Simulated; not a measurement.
# C₁₀H₁₀Cl₂Zr: a spread of methods and bases, part 2 of 2

Gaussian basis; the settings change from run to run. Earlier steps stand in the parts before.

## (7) PBE0-DH/def2-mTZVPP

The input, in.yaml:

```yaml
crystal:
  periodic: [false, false, false]
  atoms:
    - {symbol: Cl, position_ang: [0.695906, -0.381834, -2.795706]}
    - {symbol: Zr, position_ang: [0.307113, -0.459732, -0.411829]}
    - {symbol: Cl, position_ang: [1.295564, -2.598381, 0.125823]}
    - {symbol: C, position_ang: [-2.053809, -0.649668, -1.317305]}
    - {symbol: C, position_ang: [-2.026276, 0.424840, -0.404305]}
    - {symbol: C, position_ang: [-1.803659, -0.111368, 0.888564]}
    - {symbol: C, position_ang: [-1.663418, -1.503742, 0.761654]}
    - {symbol: C, position_ang: [-1.810071, -1.835864, -0.605417]}
    - {symbol: C, position_ang: [0.680558, 1.790933, 0.619064]}
    - {symbol: C, position_ang: [1.489153, 1.762481, -0.529795]}
    - {symbol: C, position_ang: [2.503689, 0.797865, -0.327373]}
    - {symbol: C, position_ang: [2.327047, 0.242674, 0.950783]}
    - {symbol: C, position_ang: [1.186389, 0.833233, 1.533074]}
    - {symbol: H, position_ang: [-2.178504, -0.566932, -2.385019]}
    - {symbol: H, position_ang: [-2.177821, 1.466155, -0.646904]}
    - {symbol: H, position_ang: [-1.752395, 0.450332, 1.808717]}
    - {symbol: H, position_ang: [-1.446742, -2.197962, 1.559082]}
    - {symbol: H, position_ang: [-1.711870, -2.823741, -1.028588]}
    - {symbol: H, position_ang: [-0.174093, 2.430583, 0.778049]}
    - {symbol: H, position_ang: [1.344965, 2.346673, -1.425749]}
    - {symbol: H, position_ang: [3.255898, 0.513096, -1.046917]}
    - {symbol: H, position_ang: [2.922684, -0.543058, 1.386990]}
    - {symbol: H, position_ang: [0.789690, 0.613398, 2.513117]}
basis:
  gaussian: {orbitals: def2-mTZVPP}
hamiltonian: {xc: {name: PBE0-DH}}
output: {forces: true}
```

Command:

```bash
> dft run in.yaml --threads 11 --pin off --events-out ev --progress --plain --max-ram 110592MiB --backend cuda --devices 0, --max-vram 75GiB
```

The log of the run, cut to the lines that bear on the results:

```text
Functional definition: PBE0-DH
  name "PBE0-DH"
  cite "Brémond & Adamo, J. Chem. Phys. 135, 024106 (2011) doi:10.1063/1.3604569"
  cite "Perdew, Burke & Ernzerhof, Phys. Rev. Lett. 77, 3865 (1996) doi:10.1103/PhysRevLett.77.3865"
[...]
3105 factors; integrals over basis functions are off by at most 1.2e-3 eV
[...]
mean field -36836.46870459 eV, -1353.7152562384 hartree, gradient 3.3e-6 eV, S^2 0.000000; 0 other end points of the search recorded, 0 dependent functions left out
20 core orbitals not correlated: weight in the atoms' cores, before any rotation towards them, 1.000 or more for the frozen orbitals, at most 0.000 for the correlated occupied ones
reference -36836.46873767 eV, -1353.7152574541 hartree; 38, 38 occupied and 269, 269 virtual orbitals, 3105 factors
second order -68.06383684 eV of doubles, -0.00000000 eV of singles
[...]
Atom 13 at    -2.178504    -0.566932    -2.385019 Å, force     0.011898    -0.008188     0.097745 eV/Å
Atom 14 at    -2.177821     1.466155    -0.646904 Å, force     0.004678    -0.099289     0.023653 eV/Å
Atom 15 at    -1.752395     0.450332     1.808717 Å, force    -0.012678    -0.053017    -0.086546 eV/Å
Atom 16 at    -1.446742    -2.197962     1.559082 Å, force    -0.021306     0.062284    -0.075393 eV/Å
Atom 17 at    -1.711870    -2.823741    -1.028588 Å, force    -0.010111     0.091467     0.041080 eV/Å
Atom 18 at    -0.174093     2.430583     0.778049 Å, force     0.085849    -0.055777    -0.011952 eV/Å
Atom 19 at     1.344965     2.346673    -1.425749 Å, force     0.015387    -0.054034     0.083108 eV/Å
Atom 20 at     3.255898     0.513096    -1.046917 Å, force    -0.070629     0.028735     0.067077 eV/Å
Atom 21 at     2.922684    -0.543058     1.386990 Å, force    -0.054997     0.072134    -0.040688 eV/Å
Atom 22 at     0.789690     0.613398     2.513117 Å, force     0.043600     0.026954    -0.088706 eV/Å
Dipole moment:    -0.442007     0.661493     0.592666 e Å
```

Run time: 4.3 s. Hardware: 1 × H100 with 11 threads of AMD EPYC 7R13, shared host; peak host memory 2.6 GiB.

Largest force 0.246 eV/Å, dipole 4.77 D.

## (8) B2GP-PLYP/def2-mTZVPP

This run has charge -1, multiplicity 2.

in.yaml, as its differences from that of step 7:

```diff
@@ -28,3 +28,5 @@
   gaussian: {orbitals: def2-mTZVPP}
-hamiltonian: {xc: {name: PBE0-DH}}
+total_charge: -1
+magnetization: {spin_polarized: true, initial_magnetization: 1}
+hamiltonian: {xc: {name: B2GP-PLYP}}
 output: {forces: true}
```

The command is unchanged.

The log of the run, cut to the lines that bear on the results:

```text
Functional definition: B2GP-PLYP
  name "B2GP-PLYP"
  cite "Karton, Tarnopolsky, Lamère, Schatz & Martin, J. Phys. Chem. A 112, 12868 (2008) doi:10.1021/jp801805p"
  cite "Becke, Phys. Rev. A 38, 3098 (1988) doi:10.1103/PhysRevA.38.3098"
  cite "Lee, Yang & Parr, Phys. Rev. B 37, 785 (1988) doi:10.1103/PhysRevB.37.785"
[...]
3105 factors; integrals over basis functions are off by at most 1.2e-3 eV
[...]
mean field -36818.01110202 eV, -1353.0369518549 hartree, gradient 7.6e-6 eV, S^2 0.754808; 6 other end points of the search recorded, 0 dependent functions left out
20 core orbitals not correlated: weight in the atoms' cores, before any rotation towards them, 1.000 or more for the frozen orbitals, at most 0.000 for the correlated occupied ones
reference -36818.01129928 eV, -1353.0369591043 hartree; 39, 38 occupied and 268, 269 virtual orbitals, 3105 factors
[...]
Atom 13 at    -2.178504    -0.566932    -2.385019 Å, force     0.073705     0.010537     0.127597 eV/Å
Atom 14 at    -2.177821     1.466155    -0.646904 Å, force     0.047044    -0.101556     0.001737 eV/Å
Atom 15 at    -1.752395     0.450332     1.808717 Å, force     0.042767    -0.035953    -0.104076 eV/Å
Atom 16 at    -1.446742    -2.197962     1.559082 Å, force    -0.017221     0.081694    -0.092957 eV/Å
Atom 17 at    -1.711870    -2.823741    -1.028588 Å, force     0.033029     0.130858     0.038120 eV/Å
Atom 18 at    -0.174093     2.430583     0.778049 Å, force     0.051785    -0.104390    -0.022687 eV/Å
Atom 19 at     1.344965     2.346673    -1.425749 Å, force     0.011075    -0.072490     0.101394 eV/Å
Atom 20 at     3.255898     0.513096    -1.046917 Å, force    -0.118421    -0.003726     0.076403 eV/Å
Atom 21 at     2.922684    -0.543058     1.386990 Å, force    -0.119310     0.057028    -0.067265 eV/Å
Atom 22 at     0.789690     0.613398     2.513117 Å, force     0.031397    -0.015274    -0.106611 eV/Å
Dipole moment:    -0.462920     0.692594     0.620668 e Å
```

It took 8 s on 1 × H100 with 11 threads of AMD EPYC 7R13, shared host; peak host memory 3.4 GiB.

Largest force 2.097 eV/Å, ⟨S²⟩ 0.755.

## (9) r2SCAN/def2-TZVPP

Set apart from the defaults: charge -1, multiplicity 2, coordinates scaled by 1.05, high accuracy.

The input, in.yaml:

```yaml
crystal:
  periodic: [false, false, false]
  atoms:
    - {symbol: Cl, position_ang: [0.730702, -0.400926, -2.935491]}
    - {symbol: Zr, position_ang: [0.322469, -0.482719, -0.432420]}
    - {symbol: Cl, position_ang: [1.360342, -2.728300, 0.132114]}
    - {symbol: C, position_ang: [-2.156499, -0.682151, -1.383171]}
    - {symbol: C, position_ang: [-2.127590, 0.446082, -0.424520]}
    - {symbol: C, position_ang: [-1.893842, -0.116937, 0.932992]}
    - {symbol: C, position_ang: [-1.746588, -1.578929, 0.799737]}
    - {symbol: C, position_ang: [-1.900574, -1.927657, -0.635687]}
    - {symbol: C, position_ang: [0.714586, 1.880480, 0.650017]}
    - {symbol: C, position_ang: [1.563611, 1.850605, -0.556285]}
    - {symbol: C, position_ang: [2.628873, 0.837758, -0.343742]}
    - {symbol: C, position_ang: [2.443399, 0.254807, 0.998322]}
    - {symbol: C, position_ang: [1.245708, 0.874895, 1.609728]}
    - {symbol: H, position_ang: [-2.287429, -0.595279, -2.504270]}
    - {symbol: H, position_ang: [-2.286712, 1.539463, -0.679249]}
    - {symbol: H, position_ang: [-1.840014, 0.472849, 1.899153]}
    - {symbol: H, position_ang: [-1.519079, -2.307860, 1.637036]}
    - {symbol: H, position_ang: [-1.797464, -2.964928, -1.080017]}
    - {symbol: H, position_ang: [-0.182797, 2.552112, 0.816951]}
    - {symbol: H, position_ang: [1.412213, 2.464007, -1.497037]}
    - {symbol: H, position_ang: [3.418692, 0.538751, -1.099263]}
    - {symbol: H, position_ang: [3.068819, -0.570211, 1.456339]}
    - {symbol: H, position_ang: [0.829175, 0.644068, 2.638773]}
basis:
  gaussian: {orbitals: def2-TZVPP}
total_charge: -1
magnetization: {spin_polarized: true, initial_magnetization: 1}
hamiltonian: {xc: {name: r2SCAN}}
accuracy: high
output: {forces: true}
```

Same command.

The log of the run, cut to the lines that bear on the results:

```text
Functional definition: r2SCAN
  name "r2SCAN"
  cite "Furness, Kaplan, Ning, Perdew & Sun, J. Phys. Chem. Lett. 11, 8208 (2020) doi:10.1021/acs.jpclett.0c02405"
  cite "Furness, Kaplan, Ning, Perdew & Sun, J. Phys. Chem. Lett. 11, 9248 (2020) doi:10.1021/acs.jpclett.0c03077"
  parent r2scan
[...]
10441 factors; integrals over basis functions are off by at most 2.2e-7 eV
[...]
mean field -36862.00549691 eV, -1354.6537160465 hartree, gradient 8.5e-8 eV, S^2 0.755046; 4 other end points of the search recorded, 0 dependent functions left out
[...]
reference -36862.00550833 eV, -1354.6537164663 hartree; 59, 58 occupied and 531, 532 virtual orbitals, 10441 factors
Total energy: -36862.00550833 eV, -1354.6537164663 hartree
Atom 0 at     0.730702    -0.400926    -2.935491 Å, force     0.125730    -0.252138    -0.056822 eV/Å
[...]
Atom 13 at    -2.287429    -0.595279    -2.504270 Å, force     0.289605    -0.106298     1.666162 eV/Å
Atom 14 at    -2.286712     1.539463    -0.679249 Å, force     0.271154    -1.608950     0.356646 eV/Å
Atom 15 at    -1.840014     0.472849     1.899153 Å, force    -0.013034    -0.843522    -1.435209 eV/Å
Atom 16 at    -1.519079    -2.307860     1.637036 Å, force    -0.313628     1.091371    -1.256296 eV/Å
Atom 17 at    -1.797464    -2.964928    -1.080017 Å, force    -0.099762     1.567501     0.656935 eV/Å
Atom 18 at    -0.182797     2.552112     0.816951 Å, force     1.273822    -1.041104    -0.258321 eV/Å
Atom 19 at     1.412213     2.464007    -1.497037 Å, force     0.211513    -0.936116     1.395473 eV/Å
Atom 20 at     3.418692     0.538751    -1.099263 Å, force    -1.220061     0.407045     1.116289 eV/Å
Atom 21 at     3.068819    -0.570211     1.456339 Å, force    -1.000780     1.167354    -0.713132 eV/Å
Atom 22 at     0.829175     0.644068     2.638773 Å, force     0.600813     0.303165    -1.528818 eV/Å
Dipole moment:    -0.458067     0.685284     0.614117 e Å
```

Run time: 18 s. Hardware: 1 × H100 with 11 threads of AMD EPYC 7R13, shared host; peak host memory 3.4 GiB.

Largest force 1.703 eV/Å, ⟨S²⟩ 0.755.

## (10) SPW92/def2-SVPD

Options: atoms shaken by 0.08 Å, a grid of angular degree 47, the search for lower states set to light.

The input, in.yaml:

```yaml
crystal:
  periodic: [false, false, false]
  atoms:
    - {symbol: Cl, position_ang: [0.632929, -0.420591, -2.778252]}
    - {symbol: Zr, position_ang: [0.408148, -0.400306, -0.482186]}
    - {symbol: Cl, position_ang: [1.347230, -2.512237, 0.073281]}
    - {symbol: C, position_ang: [-1.980922, -0.703660, -1.153559]}
    - {symbol: C, position_ang: [-2.176800, 0.370270, -0.582728]}
    - {symbol: C, position_ang: [-1.898174, -0.151308, 0.983107]}
    - {symbol: C, position_ang: [-1.710968, -1.516020, 0.664027]}
    - {symbol: C, position_ang: [-1.750830, -1.828650, -0.605183]}
    - {symbol: C, position_ang: [0.801517, 1.900398, 0.458060]}
    - {symbol: C, position_ang: [1.450509, 1.698252, -0.616054]}
    - {symbol: C, position_ang: [2.458864, 0.745789, -0.371644]}
    - {symbol: C, position_ang: [2.285041, 0.155219, 0.988108]}
    - {symbol: C, position_ang: [1.248769, 0.806492, 1.530840]}
    - {symbol: H, position_ang: [-2.177945, -0.674691, -2.445690]}
    - {symbol: H, position_ang: [-2.202612, 1.604809, -0.796305]}
    - {symbol: H, position_ang: [-1.834201, 0.488250, 1.913150]}
    - {symbol: H, position_ang: [-1.383329, -2.243431, 1.471349]}
    - {symbol: H, position_ang: [-1.660250, -2.810018, -0.947186]}
    - {symbol: H, position_ang: [-0.209159, 2.398334, 0.868328]}
    - {symbol: H, position_ang: [1.303681, 2.311355, -1.281404]}
    - {symbol: H, position_ang: [3.168887, 0.454531, -0.992443]}
    - {symbol: H, position_ang: [2.985576, -0.581731, 1.363096]}
    - {symbol: H, position_ang: [0.904622, 0.697689, 2.471899]}
basis:
  gaussian: {orbitals: def2-SVPD, final_grid: {core_spheres: 20, valence_spheres: 16, degree: 47}}
hamiltonian: {xc: {name: SPW92}}
scf: {lower_state_search: light}
output: {forces: true}
```

Launched as before.

The log of the run, cut to the lines that bear on the results:

```text
Functional definition: SPW92
  name "SPW92"
  cite "Dirac, Proc. Camb. Phil. Soc. 26, 376 (1930) doi:10.1017/S0305004100016108"
  cite "Slater, Phys. Rev. 81, 385 (1951) doi:10.1103/PhysRev.81.385"
  cite "Perdew & Wang, Phys. Rev. B 45, 13244 (1992) doi:10.1103/PhysRevB.45.13244"
[...]
3160 factors; their error is unknown
[...]
mean field -36662.71577510 eV, -1347.3299538537 hartree, gradient 4.5e-5 eV, S^2 0.000000; 0 other end points of the search recorded, 0 dependent functions left out
[...]
reference -36662.71585633 eV, -1347.3299568388 hartree; 58, 58 occupied and 310, 310 virtual orbitals, 3160 factors
Total energy: -36662.71585633 eV, -1347.3299568388 hartree
Atom 0 at     0.632929    -0.420591    -2.778252 Å, force     0.273695     0.163936    -1.069747 eV/Å
Atom 1 at     0.408148    -0.400306    -0.482186 Å, force    -3.037902    -1.080792     1.791869 eV/Å
[...]
Atom 13 at    -2.177945    -0.674691    -2.445690 Å, force     0.710758    -0.152242     3.213102 eV/Å
Atom 14 at    -2.202612     1.604809    -0.796305 Å, force    -0.236046    -3.614566     0.047456 eV/Å
Atom 15 at    -1.834201     0.488250     1.913150 Å, force    -0.123785    -0.891287    -0.721755 eV/Å
Atom 16 at    -1.383329    -2.243431     1.471349 Å, force    -0.491502     0.446115    -0.555624 eV/Å
Atom 17 at    -1.660250    -2.810018    -0.947186 Å, force     0.198701    -1.767158    -1.157966 eV/Å
Atom 18 at    -0.209159     2.398334     0.868328 Å, force     2.111336    -0.334730    -1.676739 eV/Å
Atom 19 at     1.303681     2.311355    -1.281404 Å, force    -1.095435     6.359670    -8.679519 eV/Å
Atom 20 at     3.168887     0.454531    -0.992443 Å, force     3.712531    -1.493187    -3.441709 eV/Å
Atom 21 at     2.985576    -0.581731     1.363096 Å, force     0.031372    -0.478697     0.320121 eV/Å
Atom 22 at     0.904622     0.697689     2.471899 Å, force    -1.723987    -0.327759     3.640894 eV/Å
Dipole moment:    -0.095996     0.617401     0.487201 e Å
```

Run time: 2.6 s. Hardware: 1 × H100 with 11 threads of AMD EPYC 7R13, shared host; peak host memory 1 GiB.

Largest force 17.159 eV/Å, dipole 3.81 D.

## (11) The runs in one table

```
                level  charge  multiplicity              geometry  functions  energy (eV)   time
     wB97/def2-mTZVPP       0             1               relaxed        327   -36865.768  4.2 s
    r2SCAN/def2-TZVPD      -1             2                shaken        592   -36862.558   12 s
   PBE-QIDH/def2-TZVP       0             3               relaxed        484   -36836.500   24 s
  rPW86-PBE/def2-TZVP       0             1  shaken, point charge        484   -36915.791    4 s
     wPBEh/def2-mTZVP       0             1               relaxed        297   -36848.846    8 s
  PBE0-DH/def2-mTZVPP       0             1               relaxed        327   -36844.977  4.3 s
B2GP-PLYP/def2-mTZVPP      -1             2               relaxed        327   -36840.907    8 s
    r2SCAN/def2-TZVPP      -1             2                scaled        590   -36862.006   18 s
      SPW92/def2-SVPD       0             1                shaken        368   -36662.716  2.6 s
```

## (12) Summary of results

What follows sums up all 2 parts.

```
                                         quantity                     value
                                             runs                         9
                                         quickest    SPW92/def2-SVPD, 2.6 s
                                          slowest  PBE-QIDH/def2-TZVP, 24 s
spread of total energies, same state and geometry                   20.8 eV
                  dipole, same state and geometry            4.70 to 4.77 D
```

PBE-QIDH/def2-TZVP took 9 times as long as SPW92/def2-SVPD. The jobs differ in tasks and options as well as level. At the PBE0-D4/def2-TZVP geometry and in the same state, runs without warnings or point charges leave forces up to 0.35 eV/Å (wPBEh/def2-mTZVP), against 17.2 eV/Å where the atoms were moved.
